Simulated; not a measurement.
**LiCu2P2: one candidate structure**

Where does LiCu2P2 go from the start given, structure reported for this formula (I4/mmm, No. 139)?

Program: an electronic-structure code. Level of theory: DFT PBE, scalar-relativistic, plane waves, PAW. These are calculated values, not measurements.

### Step 1. The structure to begin with

Symmetry: I4/mmm, No. 139, tetragonal system. Conventional cell: a = 3.887 Å, b = 3.887 Å, c = 9.550 Å, α = 90.00°, β = 90.00°, γ = 90.00°. Li (site symmetry 4/mmm) is surrounded by 8 P at 2.95 Å and 8 Cu at 3.08 Å. Around Cu (site symmetry -4m2) lie 4 P at 2.35 Å. P (site symmetry 4mm) has 1 P at 2.14 Å and 4 Cu at 2.35 Å and 4 Li at 2.95 Å in its first shell of neighbours.

Structure file:

```cif
data_structure
_symmetry_space_group_name_H-M 'I4/mmm'
_symmetry_Int_Tables_number 139
_cell_length_a 3.8870
_cell_length_b 3.8870
_cell_length_c 9.5500
_cell_angle_alpha 90.000
_cell_angle_beta 90.000
_cell_angle_gamma 90.000
_cell_volume 144.29
loop_
_atom_site_label
_atom_site_type_symbol
_atom_site_symmetry_multiplicity
_atom_site_Wyckoff_symbol
_atom_site_fract_x
_atom_site_fract_y
_atom_site_fract_z
_atom_site_occupancy
Li1 Li 2 a 0.00000 0.00000 0.00000 1
Cu1 Cu 4 d 0.00000 0.50000 0.25000 1
P1 P 4 e 0.00000 0.00000 0.38800 1
```

### Step 2. Quick check of gap, pressure and forces

input.yaml reads:

```yaml
crystal:
  lattice:
    - [-1.9435, 1.9435, 4.775]
    - [1.9435, -1.9435, 4.775]
    - [1.9435, 1.9435, -4.775]
  atoms:
    - { symbol: Li, position: [0.0, 0.0, 0.0] }
    - { symbol: Cu, position: [0.75, 0.25, 0.5] }
    - { symbol: Cu, position: [0.25, 0.75, 0.5] }
    - { symbol: P, position: [0.388, 0.388, 0.0] }
    - { symbol: P, position: [0.612, 0.612, 0.0] }
basis:
  ecutwfc: 420
kpoints:
  mp_grid: { grid: [6, 6, 6] }
hamiltonian:
  xc: pbe
scf:
  occupations: { method: gaussian, width: 0.1 }
  lower_state_search: "off"
output:
  forces: true
  stress: true
  eigenvalues: true
```

Launch:

```sh
$ dft run input.yaml --threads 1 --pin off --max-ram 2560MiB --backend cpu --events-out ev --progress --plain --runs-dir out
```

Standard output, cut to the lines that bear on the results:

```text
[...]
SCF converged after 7 iterations
Free energy (F): -14968.082499 eV
[...]
E sigma→0 (E₀):  -14968.080310 eV
Entropy (-TS):   -0.004377 eV (-0.875 meV/atom)
Fermi energy:    10.287806 eV
[...]
--- Forces (eV/Å), atoms counted from 1 ---
  atom   1  Li    -0.00000000     0.00000000    -0.00000000
  atom   2  Cu     0.00000000    -0.00000000     0.00000000
  atom   3  Cu     0.00000000    -0.00000000     0.00000000
  atom   4  P     -0.00000000     0.00000000    -0.31969199
  atom   5  P      0.00000000     0.00000000     0.31969199
[...]
--- Stress (GPa, compression-positive) ---
        0.203845       0.000000       0.000000
        0.000000       0.203845      -0.000000
        0.000000       0.000000      -0.065577
  P = ⅓ Tr σ = 0.1140 GPa (1.140 kbar)
--- Band table (eV; the first three rows and the last of 30) ---
[...]
```

Run time: 5 s. Hardware: 1 thread of Intel Xeon Platinum 8259CL at 2.50GHz (Skylake/Cascade Lake), shared host; peak memory 0.42 GiB.

From the probe: pressure 0.1 GPa, largest force 0.32 eV/Å, gap on this mesh none (metal). The gap decides the next run's mesh: 14×14×14 points.

### Step 3. Relaxing cell and atoms

input.yaml: that of step 2 with these lines changed.

```diff
@@ -14,3 +14,3 @@
 kpoints:
-  mp_grid: { grid: [6, 6, 6] }
+  mp_grid: { grid: [14, 14, 14] }
 hamiltonian:
@@ -19,3 +19,2 @@
   occupations: { method: gaussian, width: 0.1 }
-  lower_state_search: "off"
 output:
@@ -24 +23,6 @@
   eigenvalues: true
+relax:
+  adjacent_minimum: "off"
+  f_tol: 0.01
+  max_steps: 80
+  cell: { stress_tol: 0.05 }
```

Launch:

```sh
$ dft run input.yaml --threads 1 --pin off --max-ram 2560MiB --backend cpu --events-out ev --progress --plain --runs-dir out
```

Standard output:

```text
Warning: RAYON_NUM_THREADS=1 ignored (pool sized by the plan → 1); use --threads N
basis.fft_grid_basis auto: the FFT boxes are laid along the combinations [[1, 0, 1], [0, 1, 1], [0, 0, 1]] of the cell's own vectors, 3.887, 3.887 and 5.510 Å long. The dense box has 27×27×40 points. Along the cell's own vectors, as sized, it would have 40×40×40, 2.19 times as many. Of the 16 symmetry operations that the crystal satisfies within crystal.symmetry.tolerance (time reversal apart; of a slab, those that keep its plane) the dense box along the cell's own vectors carries 16, and the one as laid loses 12 of those. basis.fft_grid_basis: typed keeps the cell's own vectors: state it where this run's energies or levels are differenced outside the engine with another run's, or held beside a run that keeps those vectors.
Engine: dft, x86_64-unknown-linux-gnu
Pseudopotentials: kind: paw
Pseudopotential: Li, paw, valence charge 3, recommended cutoff 420 eV (normal), Li.paw
Pseudopotential: Cu, paw, valence charge 19, recommended cutoff 420 eV (normal), Cu.paw
Pseudopotential: P, paw, valence charge 5, recommended cutoff 420 eV (normal), P.paw
Functional definition: PBE
  parameter kappa = 0.804
  parameter beta = 0.06672455060314922
  exchange = pbe_x(kappa = kappa, mu = beta*pi^2/3)
  correlation = pbe_c(beta = beta)
Crystal: 5 atoms, lattice volume = 72.144 Å³
Basis set: ecut = 420 eV, 1387 PW (Γ), FFT grids on a1+a3, a2+a3, a3, exchange–correlation on 54×54×80 points (8 copies of the dense FFT grid, shifted against one another)
Bands: 31, of which v1, the nominal top of the filled ones, is band 26 counted from 1 (25 counted from 0)
Symmetry: 16 space group operations
Space group: I4/mmm (ITA 139), of the structure as read, at distance tolerance 4.2e-5 Å
k-points: 244 of 2744
Non-local potential: Li, projectors of the file, l = 0: 3, l = 1: 2, l = 2: 1
Non-local potential: Cu, projectors of the file, l = 0: 3, l = 1: 2, l = 2: 3, l = 3: 1
Non-local potential: P, projectors of the file, l = 0: 2, l = 1: 2, l = 2: 2
PAW form: soft (Blöchl's): semilocal exchange-correlation on the pseudo side does not see the compensation charge
PAW one-centre angular grid: Li, 110 points (default); XC on 64 Gauss nodes
PAW one-centre angular grid: Cu, 590 points (default); XC on 64 Gauss nodes
PAW one-centre angular grid: P, 110 points (default); XC on 64 Gauss nodes
Initial density: superposition of atomic densities (neutral atoms: chi_scale 0, normalization atom), corrected by the library's trained network
Initial wavefunctions: pseudopotential atomic-orbital guess
Functional: x = pbe(κ = 0.804, μ = 0.2195149727645171), c = pbe(β = 0.06672455060314922)
SCF iter   1: F=—  HF=-14968.079639 eV  |F-HF|=—  |Δ(HF+E_count)|=         —  Δρ=1.80e-3  dr2=2.83e-3  ethr=1.77e-3  ⟨swp⟩=6.3  Hψ=33438  notcnv=0
preconditioner: auto → Kerker (q_TF=auto, 2.575 Å⁻¹)  [metal: Δε(μ)=0.027 eV  Ē_g=8.171 eV  σ=0.100 eV  W_gap=0.15  n_scr=22 (ndim 8)  ℏωp=25.1 eV  f_vac=0.000  D(μ)=1.15/eV (n_scr^D=2)]
SCF iter   2: F=—  HF=-14968.079556 eV  |F-HF|=—  |Δ(HF+E_count)|=   8.28e-5  Δρ=9.71e-4  dr2=7.12e-4  ethr=5.54e-6  ⟨swp⟩=2.6  Hψ=14525  notcnv=0  defer=10
SCF iter   3: F=—  HF=-14968.079701 eV  |F-HF|=—  |Δ(HF+E_count)|=   1.45e-4  Δρ=6.70e-4  dr2=3.18e-4  ethr=1.40e-6  ⟨swp⟩=2.0  Hψ=10856  notcnv=0  defer=10
SCF iter   4: F=—  HF=-14968.079684 eV  |F-HF|=—  |Δ(HF+E_count)|=   1.72e-5  Δρ=1.46e-4  dr2=2.29e-5  ethr=6.23e-7  ⟨swp⟩=2.1  Hψ=10401  notcnv=0  defer=10
SCF iter   5: F=—  HF=-14968.079678 eV  |F-HF|=—  |Δ(HF+E_count)|=   5.49e-6  Δρ=5.34e-5  dr2=3.14e-6  ethr=4.48e-8  ⟨swp⟩=2.0  Hψ=11349  notcnv=0  defer=10
SCF iter   6: F=—  HF=-14968.079679 eV  |F-HF|=—  |Δ(HF+E_count)|=   6.85e-7  Δρ=1.94e-5  dr2=6.10e-7  ethr=6.15e-9  ⟨swp⟩=2.0  Hψ=11138  notcnv=0  defer=10
SCF iter   7: F=—  HF=-14968.079679 eV  |F-HF|=—  |Δ(HF+E_count)|=   8.98e-8  Δρ=9.21e-6  dr2=1.01e-7  ethr=1.96e-10  ⟨swp⟩=8.1  Hψ=39013  notcnv=0
SCF iter   8: F=-14968.079679 eV  HF=-14968.079679 eV  |F-HF|=2.92e-9  |Δ(HF+E_count)|=   1.45e-8  Δρ=2.73e-6  dr2=6.14e-9  ethr=1.96e-10  ⟨swp⟩=4.0  Hψ=24508  notcnv=0
SCF 1 converged in 8 iterations: F = -14968.079679 eV  dr2 = 6.14e-9
relax step   1: F+E_penalty+E_count = -14968.07967878 eV  Δ(F+E_penalty+E_count) = +0.000e0 eV  max|allowed force component| = 2.762e-1 eV/Å  Δτ_max = 0.0000 Å  P = +0.268 GPa  Ω = 72.144 Å³  (8 SCF iters, dr2 threshold 1.00e-7 eV, accepted)
Crystal: 5 atoms, lattice volume = 72.355 Å³
Initial density: handed on by an earlier stage of this run
Initial wavefunctions: those handed on with the density
iter 1 solved again at ethr=6.75e-7 eV; its pass at ethr=3.10e-3 eV (dr2=3.44e-4 eV) is discarded
SCF iter   1: F=—  HF=-14968.082240 eV  |F-HF|=—  |Δ(HF+E_count)|=         —  Δρ=5.04e-4  dr2=3.14e-4  ethr=6.75e-7  ⟨swp⟩=3.0  Hψ=38364  notcnv=0
preconditioner: auto → Kerker (q_TF=auto, 2.574 Å⁻¹)  [metal: Δε(μ)=0.019 eV  Ē_g=8.159 eV  σ=0.100 eV  W_gap=0.11  n_scr=22 (ndim 8)  ℏωp=25.1 eV  f_vac=0.000  D(μ)=1.15/eV (n_scr^D=2)]
SCF iter   2: F=—  HF=-14968.082193 eV  |F-HF|=—  |Δ(HF+E_count)|=   4.74e-5  Δρ=2.49e-4  dr2=9.12e-5  ethr=6.16e-7  ⟨swp⟩=1.3  Hψ=7702  notcnv=0
SCF iter   3: F=—  HF=-14968.082178 eV  |F-HF|=—  |Δ(HF+E_count)|=   1.49e-5  Δρ=2.20e-4  dr2=3.23e-5  ethr=1.79e-7  ⟨swp⟩=2.0  Hψ=11110  notcnv=0
SCF iter   4: F=—  HF=-14968.082171 eV  |F-HF|=—  |Δ(HF+E_count)|=   7.05e-6  Δρ=3.16e-5  dr2=8.87e-7  ethr=6.34e-8  ⟨swp⟩=2.0  Hψ=10415  notcnv=0
iter 5 did not close the SCF: its close was put off for the readings that it lacked (scf_convergence_deferred on its scf_iter line)
SCF iter   5: F=-14968.082171 eV  HF=-14968.082171 eV  |F-HF|=3.60e-8  |Δ(HF+E_count)|=   1.99e-7  Δρ=6.94e-6  dr2=8.49e-8  ethr=1.74e-9  ⟨swp⟩=2.0  Hψ=11193  notcnv=0
SCF iter   6: F=-14968.082171 eV  HF=-14968.082171 eV  |F-HF|=1.63e-8  |Δ(HF+E_count)|=   9.17e-9  Δρ=3.86e-6  dr2=2.92e-8  ethr=1.66e-10  ⟨swp⟩=4.7  Hψ=31710  notcnv=0
SCF 2 converged in 6 iterations: F = -14968.082171 eV  dr2 = 2.92e-8
relax step   2: F+E_penalty+E_count = -14968.08217072 eV  Δ(F+E_penalty+E_count) = -2.492e-3 eV  max|allowed force component| = 1.279e-1 eV/Å  Δτ_max = 0.0067 Å  P = +0.061 GPa  Ω = 72.355 Å³  energy of the carried Pulay correction = -7.431e-5 eV  (6 SCF iters, dr2 threshold 5.00e-7 eV, accepted)
Crystal: 5 atoms, lattice volume = 72.460 Å³
iter 1 solved again at ethr=2.17e-7 eV; its pass at ethr=3.10e-3 eV (dr2=1.11e-4 eV) is discarded
SCF iter   1: F=—  HF=-14968.082807 eV  |F-HF|=—  |Δ(HF+E_count)|=         —  Δρ=2.97e-4  dr2=1.08e-4  ethr=2.17e-7  ⟨swp⟩=3.0  Hψ=38218  notcnv=0
preconditioner: auto → Kerker (q_TF=auto, 2.573 Å⁻¹)  [metal: Δε(μ)=0.029 eV  Ē_g=8.152 eV  σ=0.100 eV  W_gap=0.16  n_scr=22 (ndim 8)  ℏωp=25.1 eV  f_vac=0.000  D(μ)=1.14/eV (n_scr^D=2)]
SCF iter   2: F=—  HF=-14968.082785 eV  |F-HF|=—  |Δ(HF+E_count)|=   2.20e-5  Δρ=1.80e-4  dr2=4.22e-5  ethr=2.12e-7  ⟨swp⟩=1.1  Hψ=7598  notcnv=0
SCF iter   3: F=—  HF=-14968.082775 eV  |F-HF|=—  |Δ(HF+E_count)|=   9.47e-6  Δρ=2.31e-5  dr2=5.09e-7  ethr=8.27e-8  ⟨swp⟩=2.0  Hψ=11256  notcnv=0
iter 4 did not close the SCF: its close was put off for the readings that it lacked (scf_convergence_deferred on its scf_iter line)
SCF iter   4: F=-14968.082775 eV  HF=-14968.082775 eV  |F-HF|=4.69e-7  |Δ(HF+E_count)|=   7.20e-8  Δρ=2.28e-5  dr2=3.73e-7  ethr=9.98e-10  ⟨swp⟩=2.7  Hψ=15062  notcnv=0
iter 5 did not close the SCF: its close was put off for the readings that it lacked (scf_convergence_deferred on its scf_iter line)
SCF iter   5: F=-14968.082775 eV  HF=-14968.082775 eV  |F-HF|=2.49e-8  |Δ(HF+E_count)|=   7.71e-8  Δρ=5.47e-6  dr2=4.43e-8  ethr=7.32e-10  ⟨swp⟩=2.0  Hψ=10388  notcnv=0
SCF iter   6: F=-14968.082775 eV  HF=-14968.082775 eV  |F-HF|=2.81e-9  |Δ(HF+E_count)|=   1.23e-8  Δρ=1.98e-6  dr2=6.90e-9  ethr=8.69e-11  ⟨swp⟩=4.7  Hψ=30639  notcnv=0
SCF 3 converged in 6 iterations: F = -14968.082775 eV  dr2 = 6.90e-9
relax step   3: F+E_penalty+E_count = -14968.08277501 eV  Δ(F+E_penalty+E_count) = -6.043e-4 eV  max|allowed force component| = 7.650e-3 eV/Å  Δτ_max = 0.0052 Å  P = -0.023 GPa  Ω = 72.460 Å³  energy of the carried Pulay correction = -1.112e-4 eV  (6 SCF iters, dr2 threshold 5.00e-7 eV, accepted)
Initial wavefunctions: pseudopotential atomic-orbital guess (no wavefunctions were taken with the density)
iter 1 solved again at ethr=3.17e-7 eV; its pass at ethr=3.10e-3 eV (dr2=1.62e-4 eV) is discarded
SCF iter   1: F=—  HF=-14968.082888 eV  |F-HF|=—  |Δ(HF+E_count)|=         —  Δρ=1.63e-5  dr2=2.60e-8  ethr=3.17e-7  ⟨swp⟩=3.8  Hψ=53513  notcnv=0
eigensolver tolerance schedule: the retry pair's looser diagonalisation over-reported the residual by 6206.10 of it (diagonalisation noise at 1.74 of the residual, at the tolerance the schedule requests for it); recorded, not acted on — ethr = c·dr2/N_el stays at c = 1.0e-1
preconditioner: auto → Kerker (q_TF=auto, 2.573 Å⁻¹)  [metal: Δε(μ)=0.029 eV  Ē_g=8.150 eV  σ=0.100 eV  W_gap=0.16  n_scr=22 (ndim 8)  ℏωp=25.1 eV  f_vac=0.000  D(μ)=1.14/eV (n_scr^D=2)]
SCF iter   2: F=—  HF=-14968.082881 eV  |F-HF|=—  |Δ(HF+E_count)|=   6.57e-6  Δρ=8.49e-6  dr2=9.04e-9  ethr=5.11e-11  ⟨swp⟩=4.1  Hψ=19625  notcnv=0
SCF iter   3: F=—  HF=-14968.082882 eV  |F-HF|=—  |Δ(HF+E_count)|=   4.03e-7  Δρ=2.01e-6  dr2=3.48e-9  ethr=1.77e-11  ⟨swp⟩=2.0  Hψ=11855  notcnv=0
SCF iter   4: F=—  HF=-14968.082882 eV  |F-HF|=—  |Δ(HF+E_count)|=  4.27e-10  Δρ=9.27e-7  dr2=9.97e-10  ethr=6.83e-12  ⟨swp⟩=2.1  Hψ=10621  notcnv=0
SCF iter   5: F=—  HF=-14968.082882 eV  |F-HF|=—  |Δ(HF+E_count)|=  1.55e-10  Δρ=6.80e-7  dr2=6.24e-10  ethr=1.95e-12  ⟨swp⟩=2.0  Hψ=10680  notcnv=0
SCF iter   6: F=—  HF=-14968.082882 eV  |F-HF|=—  |Δ(HF+E_count)|=  3.46e-11  Δρ=1.49e-7  dr2=1.22e-11  ethr=1.00e-12  ⟨swp⟩=5.8  Hψ=38065  notcnv=0
SCF iter   7: F=-14968.082882 eV  HF=-14968.082882 eV  |F-HF|=1.09e-11  |Δ(HF+E_count)|=  1.64e-11  Δρ=7.41e-8  dr2=3.53e-12  ethr=1.00e-12  ⟨swp⟩=4.1  Hψ=24429  notcnv=0
SCF 4 converged in 7 iterations: F = -14968.082882 eV  dr2 = 3.53e-12
relax step   4: F+E_penalty+E_count = -14968.08288153 eV  Δ(F+E_penalty+E_count) = -1.065e-4 eV  max|allowed force component| = 7.686e-3 eV/Å  Δτ_max = 0.0000 Å  P = -0.023 GPa  Ω = 72.460 Å³  stress off target by 2.79e-2 GPa  SCF on the basis re-selected at this cell (its energy is not comparable with the rows above)  (7 SCF iters)
basis re-selected at this cell: Δ(F+E_penalty+E_count) = -1.065e-4 eV, ΔP = -0.000 GPa vs the last step (what re-selecting the basis moved, of the pressure what is left beyond the Pulay correction that the steps carried, after the strain that the cell walked since its last selection, with what the two solves' SCF thresholds leave and, on support functions, any second-order correction that the steps lacked; it is no measure of the basis error at this ecutwfc). This SCF's stress stands 2.79e-2 GPa from its target on what of the cell is left free (relax.cell.stress_tol is 5.00e-2 GPa) and its largest allowed force component is 7.69e-3 eV/Å (relax.f_tol is 1.00e-2 eV/Å): within both
SCF converged after 7 iterations
Free energy (F): -14968.082882 eV
Harris-Foulkes:  -14968.082882 eV  (|F-HF|=1.09e-11)
Internal energy: -14968.077163 eV  (E = F + TS)
E sigma→0 (E₀):  -14968.080022 eV
Entropy (-TS):   -0.005719 eV (-1.144 meV/atom)
Fermi energy:    10.300290 eV
--- Per-component energies (eV) ---
  E_band       = -1019.910240
  E_kinetic    = 763.836507
  E_local      = -11956.215662  (includes V_loc(G=0)·N_el)
  E_nonlocal   = 813.616268
  E_hartree    = 5329.363694
  E_xc         = -314.478514
  E_vxc        = -368.778015  (∫ρ·V_xc dr)
  E_paw        = -4485.185519  (= ΣΔE_a)
  E_vpaw       = -931.097208  (= ΣTr[D̂ρ^β])
  E_aug_tail   = 0.000691  (compensation charges beyond the density's cutoff)
  E_ewald      = -5119.014628
  E_smearing   = -0.005719  (= −TS)
  E_closure    = -0.000000  (closes the sum)
  Σ components = -14968.082882   (vs F -14968.082882, Δ=0.00e0)
--- Forces (eV/Å), atoms counted from 1 ---
  atom   1  Li    -0.00000000     0.00000000     0.00000000
  atom   2  Cu     0.00000000     0.00000000     0.00000000
  atom   3  Cu     0.00000000     0.00000000     0.00000000
  atom   4  P      0.00000000    -0.00000000    -0.00768640
  atom   5  P     -0.00000000     0.00000000     0.00768640
  max |Σ_I F_I| component: 4.34e-17 eV/Å
--- Stress (GPa, compression-positive) ---
       -0.027893       0.000000       0.000000
        0.000000      -0.027893       0.000000
        0.000000       0.000000      -0.013158
  P = ⅓ Tr σ = -0.0230 GPa (-0.230 kbar)
--- Band table (eV; the first three rows and the last of 244) ---
  k-point 0: bands = ["-102.9378", "-102.9348", "-60.3238", "-60.3238", "-60.3062", "-60.3028", "-60.3028", "-60.3024", "-36.7164", "-3.3668", "0.7497", "2.9697", "5.3187", "5.3187", "6.0274", "6.1231", "6.6548", "6.6548", "7.0178", "7.1363", "7.3587", "7.8218", "8.6806", "8.6806", "9.5590", "9.5590", "12.7510", "12.7707", "13.3150", "13.6100", "17.3918"]
  k-point 1: bands = ["-102.9377", "-102.9349", "-60.3240", "-60.3227", "-60.3061", "-60.3039", "-60.3027", "-60.3025", "-36.7164", "-3.3149", "0.7511", "3.0134", "5.2519", "5.3262", "6.0594", "6.1416", "6.5919", "6.6946", "7.0014", "7.1241", "7.3269", "7.6585", "8.5026", "8.6399", "9.3333", "9.5014", "13.0158", "13.0534", "13.6561", "14.0138", "16.6069"]
  k-point 2: bands = ["-102.9375", "-102.9351", "-60.3242", "-60.3195", "-60.3071", "-60.3059", "-60.3028", "-60.3024", "-36.7163", "-3.1648", "0.7536", "3.1368", "5.0874", "5.3438", "6.1413", "6.1811", "6.3371", "6.8350", "6.9513", "7.0910", "7.2426", "7.3527", "8.1031", "8.5743", "8.8407", "9.3495", "13.6918", "13.7310", "14.4827", "15.0398", "15.2586"]
  k-point 243: bands = ["-102.9378", "-102.9349", "-60.3239", "-60.3239", "-60.3063", "-60.3028", "-60.3028", "-60.3024", "-36.7164", "-2.5480", "-1.3930", "4.3379", "5.7878", "5.7878", "6.0348", "6.0511", "6.0511", "6.2463", "7.0127", "7.3615", "7.7192", "7.7192", "7.8218", "8.8273", "11.6602", "11.8262", "12.2445", "12.2445", "12.3174", "14.5886", "14.5886"]
--- Relaxed structure (3 steps of the walk, 3 accepted, 1 SCFs on fresh bases) ---
  F+E_penalty+E_count = -14968.08288153 eV   max|allowed force component| = 7.686e-3 eV/Å   (the final SCF, on the basis selected at the relaxed cell)
  cell:  # Å, volume = 72.4605 Å³
    - [-1.9498006811041448, 1.9498006811041448, 4.764977062847799]
    - [1.9498006811041448, -1.9498006811041448, 4.764977062847799]
    - [1.9498006811041448, 1.9498006811041448, -4.764977062847799]
  atoms:
    - { symbol: Li, position: [3.63292874550117e-20, 3.632928745501168e-20, -8.59347761074508e-36] }
    - { symbol: Cu, position: [0.7499999999999999, 0.25, 0.5] }
    - { symbol: Cu, position: [0.25, 0.7499999999999999, 0.5] }
    - { symbol: P, position: [0.3867528034303009, 0.3867528034303009, -4.676568610029578e-35] }
    - { symbol: P, position: [0.6132471965696988, 0.6132471965696988, -2.130070378730169e-35] }
```

Wall time 2.9 min (1 thread of Intel Xeon Platinum 8259CL at 2.50GHz (Skylake/Cascade Lake), shared host); peak memory 0.74 GiB.

The steps of the relaxation:

```
step  E - E(step 1) (eV/cell)  largest force component (eV/Å)  pressure (GPa)  volume (Å³)
   1                   0.0000                          0.2762            0.27        72.14
   2                  -0.0025                          0.1279            0.06        72.36
   3                  -0.0031                          0.0076           -0.02        72.46
   4                  -0.0032                          0.0077           -0.02        72.46
```

Step 1 is the start. Step 4 repeats the geometry before it on a plane-wave basis chosen anew for that cell, so its energy need not be comparable with the rows above.

Lengths and angles in the start's conventional setting:

|  | before | after | change |
| --- | --- | --- | --- |
| a (Å) | 3.887 | 3.900 | +0.3 % |
| b (Å) | 3.887 | 3.900 | +0.3 % |
| c (Å) | 9.550 | 9.530 | -0.2 % |
| volume (Å³/atom) | 14.43 | 14.49 | +0.4 % |
| shortest distance (Å) | 2.139 | 2.158 | +0.9 % |
| space group (0.01 Å) | I4/mmm | I4/mmm | same |

Forces and stress were held to the start's 16 operations: a distortion of lower symmetry was not tested.

### Step 4. Changed: ecutwfc 700 eV, occupations.method methfessel_paxton, occupations.width 0.3

input.yaml reads:

```yaml
crystal:
  lattice:
    - [-1.9498006811, 1.9498006811, 4.7649770628]
    - [1.9498006811, -1.9498006811, 4.7649770628]
    - [1.9498006811, 1.9498006811, -4.7649770628]
  atoms:
    - { symbol: Li, position: [0.0, 0.0, 0.0] }
    - { symbol: Cu, position: [0.75, 0.25, 0.5] }
    - { symbol: Cu, position: [0.25, 0.75, 0.5] }
    - { symbol: P, position: [0.3867528034, 0.3867528034, 0.0] }
    - { symbol: P, position: [0.6132471966, 0.6132471966, 0.0] }
basis:
  ecutwfc: "700 eV"
kpoints:
  mp_grid: { grid: [14, 14, 14] }
hamiltonian:
  xc: pbe
scf:
  occupations: { method: methfessel_paxton, width: 0.3 }
output:
  forces: true
  eigenvalues: true
  stress: true
```

Launch:

```sh
$ dft run input.yaml --threads 1 --pin off --max-ram 2560MiB --backend cpu --events-out ev --progress --plain --runs-dir out
```

Standard output, cut to the lines that bear on the results:

```text
Warning: RAYON_NUM_THREADS=1 ignored (pool sized by the plan → 1); use --threads N
[...]
[... 5 set-up lines as earlier in the session ...]
[...]
Crystal: 5 atoms, lattice volume = 72.460 Å³
Basis set: ecut = 700 eV, 3065 PW (Γ), exchange–correlation on 96×96×96 points (8 copies of the dense FFT grid, shifted against one another)
Bands: 31, of which v1, the nominal top of the filled ones, is band 26 counted from 1 (25 counted from 0)
[... 2 set-up lines as earlier in the session ...]
k-points: 244 of 2744
[...]
SCF converged after 8 iterations
Stability not checked: this state was not tested for a lower state beside it, because cold or Methfessel-Paxton smearing, or corrected tetrahedra, fill the levels in a way that the test cannot read (fill_not_monotonic; see scf.lower_state_search)
Free energy (F): -14968.089700 eV
[...]
E sigma→0 (E₀):  -14968.089500 eV
Entropy (-TS):   -0.000803 eV (-0.161 meV/atom)
Fermi energy:    10.296337 eV
[...]
--- Forces (eV/Å), atoms counted from 1 ---
  atom   1  Li     0.00000000     0.00000000     0.00000000
  atom   2  Cu    -0.00000000    -0.00000000     0.00000000
  atom   3  Cu     0.00000000     0.00000000     0.00000000
  atom   4  P      0.00000000     0.00000000    -0.00209898
  atom   5  P      0.00000000     0.00000000     0.00209898
[...]
--- Stress (GPa, compression-positive) ---
       -0.053004      -0.000000       0.000000
       -0.000000      -0.053004       0.000000
        0.000000       0.000000       0.016100
  P = ⅓ Tr σ = -0.0300 GPa (-0.300 kbar)
--- Band table (eV; the first three rows and the last of 244) ---
[...]
```

It took 60 s on 1 thread of Intel Xeon Platinum 8259CL at 2.50GHz (Skylake/Cascade Lake), shared host; peak memory 1.1 GiB.

```
    run     ending        energy change  pressure (GPa)  gap (eV)  force (eV/Å)  cycles     time
 step 3  converged                    0             0.0      0.00          0.01       -  2.9 min
variant  converged  -1.9 meV/atom (σ→0)             0.0      0.00          0.00       8     60 s
```

Changing the cutoff and smearing moves the energy by -1.9 meV/atom (σ→0 values). More than one kind of setting changed, and this run alone doesn't tell their shares apart.

[end of part 1 of 2]
